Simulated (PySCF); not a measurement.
# IrH2⁺ (triplet): changing the method, part 2 of 2

PySCF 2.14.0; each run moves one setting of the base script, with the edits that it forces. The steps go on from the part before.

## 4. MP2 (UHF)

Edit 2 changes step after the SCF: gradient → mp2; SCF type: UKS → UHF; functional: tpssh → none (Hartree–Fock); frozen orbitals: none → 23.

The input, input.py:

```python
from pyscf import gto, scf, mp

mol = gto.M(
    atom='Ir 0 0 -0.0132; H 0.8611 0 1.2673; H -0.8611 0 1.2673',
    basis='jorge-dzp-dkh',
    charge=1,
    spin=2,
    verbose=4,
)
mf = scf.UHF(mol)
mf = mf.sfx2c1e()
mf.level_shift = 0.3
mf.kernel()
mp.MP2(mf, frozen=23).kernel()
mf.dip_moment()
print('orbital energies (hartree):', [e[max(0, n-3):n+3].round(4) for e, n in zip(mf.mo_energy, mol.nelec)])
```

Command:

```console
> OMP_NUM_THREADS=1 python input.py
```

The log of the run:

```text
PySCF version 2.14.0

[INPUT] verbose = 4
[INPUT] num. atoms = 3
[INPUT] num. electrons = 78
[INPUT] charge = 1
[INPUT] spin (= nelec alpha-beta = 2S) = 2
[INPUT] symmetry False subgroup None
[INPUT] Mole.unit = angstrom
[INPUT] Symbol           X                Y                Z      unit          X                Y                Z       unit  Magmom
[INPUT]  1 Ir     0.000000000000   0.000000000000  -0.013200000000 AA    0.000000000000   0.000000000000  -0.024944384844 Bohr   0.0
[INPUT]  2 H      0.861100000000   0.000000000000   1.267300000000 AA    1.627243165863   0.000000000000   2.394849917661 Bohr   0.0
[INPUT]  3 H     -0.861100000000   0.000000000000   1.267300000000 AA   -1.627243165863   0.000000000000   2.394849917661 Bohr   0.0

nuclear repulsion = 53.1185047896698
number of shells = 26
number of NR pGTOs = 153
number of NR cGTOs = 70
basis = jorge-dzp-dkh
ecp = {}

******** <class 'pyscf.x2c.sfx2c1e.sfX2C1eUHF'> ********
method = sfX2C1eUHF
initial guess = minao
damping factor = 0
level_shift factor = 0.3
DIIS = <class 'pyscf.scf.diis.CDIIS'>
diis_start_cycle = 1
diis_space = 8
diis_damp = 0
SCF conv_tol = 1e-09
SCF conv_tol_grad = None
SCF max_cycles = 50
direct_scf = True
direct_scf_tol = 1e-13
number electrons alpha = 40  beta = 38

******** <class 'pyscf.x2c.sfx2c1e.SpinFreeX2CHelper'> ********
approx = 1e
xuncontract = 1
Set gradient conv threshold to 3.16228e-05
init E= -17642.5601462308
[... the frontier-level lines of each cycle are left out ...]

cycle= 1 E= -17686.627253509  delta_E= -44.1  |g|= 0.661  |ddm|= 1.64
cycle= 2 E= -17686.6908344023  delta_E= -0.0636  |g|= 0.132  |ddm|= 0.524
cycle= 3 E= -17686.7106342044  delta_E= -0.0198  |g|= 0.0853  |ddm|=  0.3
cycle= 4 E= -17686.7198858961  delta_E= -0.00925  |g|= 0.0545  |ddm|= 0.216
cycle= 5 E= -17686.7282223232  delta_E= -0.00834  |g|= 0.031  |ddm|= 0.279
cycle= 6 E= -17686.7313791062  delta_E= -0.00316  |g|= 0.0181  |ddm|= 0.16
cycle= 7 E= -17686.7326527432  delta_E= -0.00127  |g|= 0.0113  |ddm|= 0.0997
cycle= 8 E= -17686.7331250458  delta_E= -0.000472  |g|= 0.00736  |ddm|= 0.0499
cycle= 9 E= -17686.73341664  delta_E= -0.000292  |g|= 0.00462  |ddm|= 0.0432
cycle= 10 E= -17686.7335472814  delta_E= -0.000131  |g|= 0.00295  |ddm|= 0.0328
cycle= 11 E= -17686.733586128  delta_E= -3.88e-05  |g|= 0.00212  |ddm|= 0.0154
cycle= 12 E= -17686.7336081842  delta_E= -2.21e-05  |g|= 0.00159  |ddm|= 0.0117
cycle= 13 E= -17686.7336250918  delta_E= -1.69e-05  |g|= 0.00124  |ddm|= 0.00976
cycle= 14 E= -17686.7336364165  delta_E= -1.13e-05  |g|= 0.000985  |ddm|= 0.00751
cycle= 15 E= -17686.7336479308  delta_E= -1.15e-05  |g|= 0.000834  |ddm|= 0.0108
cycle= 16 E= -17686.7336505441  delta_E= -2.61e-06  |g|= 0.000512  |ddm|= 0.0035
cycle= 17 E= -17686.7336532104  delta_E= -2.67e-06  |g|= 0.000421  |ddm|= 0.00595
cycle= 18 E= -17686.7336539758  delta_E= -7.65e-07  |g|= 0.000253  |ddm|= 0.00337
cycle= 19 E= -17686.7336541451  delta_E= -1.69e-07  |g|= 0.00013  |ddm|= 0.00156
cycle= 20 E= -17686.733654188  delta_E= -4.28e-08  |g|= 5.92e-05  |ddm|= 0.000781
cycle= 21 E= -17686.7336541969  delta_E= -8.89e-09  |g|= 2.68e-05  |ddm|= 0.000337
cycle= 22 E= -17686.733654199  delta_E= -2.13e-09  |g|= 1.25e-05  |ddm|= 0.000156
cycle= 23 E= -17686.7336541995  delta_E= -4.95e-10  |g|= 6.21e-06  |ddm|= 6.73e-05
Extra cycle  E= -17686.7336541996  delta_E= -1.02e-10  |g|= 3.97e-06  |ddm|= 2.03e-05
converged SCF energy = -17686.7336541996  <S^2> = 2.0389732  2S+1 = 3.0258706

******** <class 'pyscf.mp.ump2.UMP2'> ********
nocc = (np.int64(17), np.int64(15)), nmo = (47, 47)
frozen orbitals 23
E(UMP2) = -17687.13429037  E_corr = -0.400636170438405
E(SCS-UMP2) = -17687.0953672661  E_corr = -0.361713066538568
E_corr(same-spin) = -0.137365774600983
E_corr(oppo-spin) = -0.263270395837422
Dipole moment(X, Y, Z, Debye): -0.00000,  0.00000, -0.85658
orbital energies (hartree): [array([-0.7556, -0.7522, -0.7071, -0.2027, -0.1778, -0.1287]), array([-0.7763, -0.7084, -0.7009, -0.2343, -0.1817, -0.1732])]
```

It took 2.9 s on 1 thread of Intel Xeon Platinum 8375C at 2.90GHz, shared host.

Outcome: E(SCF) = -17686.733654 Eh, E(MP2) − E(SCF) = -0.40064 Eh, ⟨S²⟩ = 2.039.

## 5. M06l

Edit 3 changes functional: tpssh → m06l.

The input, input.py:

```python
from pyscf import gto, dft

mol = gto.M(
    atom='Ir 0 0 -0.0132; H 0.8611 0 1.2673; H -0.8611 0 1.2673',
    basis='jorge-dzp-dkh',
    charge=1,
    spin=2,
    verbose=4,
)
mf = dft.UKS(mol, xc='m06l')
mf = mf.sfx2c1e()
mf.level_shift = 0.3
mf.kernel()
g = mf.nuc_grad_method()
g.grid_response = True
g.kernel()
mf.dip_moment()
print('orbital energies (hartree):', [e[max(0, n-3):n+3].round(4) for e, n in zip(mf.mo_energy, mol.nelec)])
```

Command:

```console
> OMP_NUM_THREADS=1 python input.py
```

The log of the run:

```text
PySCF version 2.14.0

[INPUT] verbose = 4
[INPUT] num. atoms = 3
[INPUT] num. electrons = 78
[INPUT] charge = 1
[INPUT] spin (= nelec alpha-beta = 2S) = 2
[INPUT] symmetry False subgroup None
[INPUT] Mole.unit = angstrom
[INPUT] Symbol           X                Y                Z      unit          X                Y                Z       unit  Magmom
[INPUT]  1 Ir     0.000000000000   0.000000000000  -0.013200000000 AA    0.000000000000   0.000000000000  -0.024944384844 Bohr   0.0
[INPUT]  2 H      0.861100000000   0.000000000000   1.267300000000 AA    1.627243165863   0.000000000000   2.394849917661 Bohr   0.0
[INPUT]  3 H     -0.861100000000   0.000000000000   1.267300000000 AA   -1.627243165863   0.000000000000   2.394849917661 Bohr   0.0

nuclear repulsion = 53.1185047896698
number of shells = 26
number of NR pGTOs = 153
number of NR cGTOs = 70
basis = jorge-dzp-dkh
ecp = {}

******** <class 'pyscf.x2c.sfx2c1e.sfX2C1eUKS'> ********
method = sfX2C1eUKS
initial guess = minao
damping factor = 0
level_shift factor = 0.3
DIIS = <class 'pyscf.scf.diis.CDIIS'>
diis_start_cycle = 1
diis_space = 8
diis_damp = 0
SCF conv_tol = 1e-09
SCF conv_tol_grad = None
SCF max_cycles = 50
direct_scf = True
direct_scf_tol = 1e-13
number electrons alpha = 40  beta = 38
XC library pyscf.dft.libxc version 7.0.0
    S. Lehtola, C. Steigemann, M. J.T. Oliveira, and M. A.L. Marques.,  SoftwareX 7, 1–5 (2018)
XC functionals = m06l
    Y. Zhao and D. G. Truhlar.,  J. Chem. Phys. 125, 194101 (2006)
    Y. Zhao and D. G. Truhlar.,  J. Chem. Phys. 125, 194101 (2006)
    Y. Zhao and D. G. Truhlar.,  Theor. Chem. Acc. 120, 215 (2008)
radial grids:
    Treutler-Ahlrichs [JCP 102, 346 (1995); DOI:10.1063/1.469408] (M4) radial grids

becke partition: Becke, JCP 88, 2547 (1988); DOI:10.1063/1.454033
pruning grids: <function nwchem_prune>
grids dens level: 3
symmetrized grids: False
atomic radii adjust function: <function treutler_atomic_radii_adjust>
small_rho_cutoff = 0

******** <class 'pyscf.x2c.sfx2c1e.SpinFreeX2CHelper'> ********
approx = 1e
xuncontract = 1
Set gradient conv threshold to 3.16228e-05
tot grids = 43928
init E= -17649.5777026751
[... the frontier-level lines of each cycle are left out ...]

cycle= 1 E= -17692.2133543169  delta_E= -42.6  |g|= 0.671  |ddm|= 1.97
cycle= 2 E= -17692.2571667009  delta_E= -0.0438  |g|= 0.584  |ddm|= 1.15
cycle= 3 E= -17692.3533314817  delta_E= -0.0962  |g|= 0.0997  |ddm|= 0.356
cycle= 4 E= -17692.3614385423  delta_E= -0.00811  |g|= 0.029  |ddm|= 0.14
cycle= 5 E= -17692.3625932083  delta_E= -0.00115  |g|= 0.0174  |ddm|= 0.0934
cycle= 6 E= -17692.3629904762  delta_E= -0.000397  |g|= 0.00719  |ddm|= 0.0539
cycle= 7 E= -17692.3631151972  delta_E= -0.000125  |g|= 0.00449  |ddm|= 0.0315
cycle= 8 E= -17692.3631582517  delta_E= -4.31e-05  |g|= 0.00282  |ddm|= 0.016
cycle= 9 E= -17692.3631728892  delta_E= -1.46e-05  |g|= 0.00164  |ddm|= 0.00804
cycle= 10 E= -17692.3631776747  delta_E= -4.79e-06  |g|= 0.000938  |ddm|= 0.00453
cycle= 11 E= -17692.3631792331  delta_E= -1.56e-06  |g|= 0.00055  |ddm|= 0.00248
cycle= 12 E= -17692.3631797623  delta_E= -5.29e-07  |g|= 0.000325  |ddm|= 0.0014
cycle= 13 E= -17692.3631799494  delta_E= -1.87e-07  |g|= 0.000193  |ddm|= 0.000841
cycle= 14 E= -17692.3631800203  delta_E= -7.09e-08  |g|= 0.000118  |ddm|= 0.000511
cycle= 15 E= -17692.3631800486  delta_E= -2.84e-08  |g|= 7.66e-05  |ddm|= 0.000317
cycle= 16 E= -17692.3631800619  delta_E= -1.33e-08  |g|= 5.12e-05  |ddm|= 0.000213
cycle= 17 E= -17692.3631800686  delta_E= -6.69e-09  |g|= 4.06e-05  |ddm|= 0.000146
cycle= 18 E= -17692.3631800727  delta_E= -4.06e-09  |g|= 3.27e-05  |ddm|= 0.000112
cycle= 19 E= -17692.3631800752  delta_E= -2.59e-09  |g|= 3.07e-05  |ddm|= 9.11e-05
cycle= 20 E= -17692.363180077  delta_E= -1.8e-09  |g|= 2.95e-05  |ddm|= 7.59e-05
cycle= 21 E= -17692.3631800783  delta_E= -1.31e-09  |g|= 2.53e-05  |ddm|= 6.46e-05
cycle= 22 E= -17692.3631800793  delta_E= -9.42e-10  |g|= 2.28e-05  |ddm|= 5.55e-05
Extra cycle  E= -17692.3631800814  delta_E= -2.08e-09  |g|= 2.7e-05  |ddm|= 0.000362
converged SCF energy = -17692.3631800814  <S^2> = 2.00591  2S+1 = 3.0039374

******** <class 'pyscf.grad.uks.Gradients'> for <class 'pyscf.x2c.sfx2c1e.sfX2C1eUKS'> ********
unit = Eh/Bohr
grid_response = True
--------------- sfX2C1eUKS gradients ---------------
         x                y                z
0 Ir    -0.0000000000    -0.0000000000    -0.1618947520
1 H     0.0446588399     0.0000000000     0.0809473760
2 H    -0.0446588398     0.0000000000     0.0809473760
----------------------------------------------
Dipole moment(X, Y, Z, Debye):  0.00000,  0.00000, -0.32552
orbital energies (hartree): [array([-0.554 , -0.5524, -0.5453, -0.315 , -0.2986, -0.2006]), array([-0.6182, -0.5254, -0.519 , -0.4672, -0.4447, -0.3201])]
```

Wall time 21 s (1 thread of Intel Xeon Platinum 8375C at 2.90GHz, shared host).

Result: E(SCF) = -17692.363180 Eh, ⟨S²⟩ = 2.006.

## 6. Comparison

This closing draws on all 2 parts.

```csv
run,E(SCF) (hartree),from base (eV),cycles,"gap, α spin (eV)",after the SCF
base,-17692.191089,0,31,6.50,n/a
population analysis,-17692.191089,0.0000,31,6.50,n/a
MP2 (UHF),-17686.733654,not comparable,23,13.73,"MP2 correlation -10.902 eV, core frozen"
m06l,-17692.363180,not comparable,22,6.27,n/a
```

Wall time on 1 thread of Intel Xeon Platinum 8375C at 2.90GHz, shared host, start-up included: base 26 s; population analysis 19 s; MP2 (UHF) 2.9 s; m06l 21 s.

What this shows: The α-spin gap between the frontier levels is 6.3 eV with m06l (0 % exact exchange) and 6.5 eV with tpssh (10 %). Total energies of different functionals can't be compared with each other; differences within one functional can.
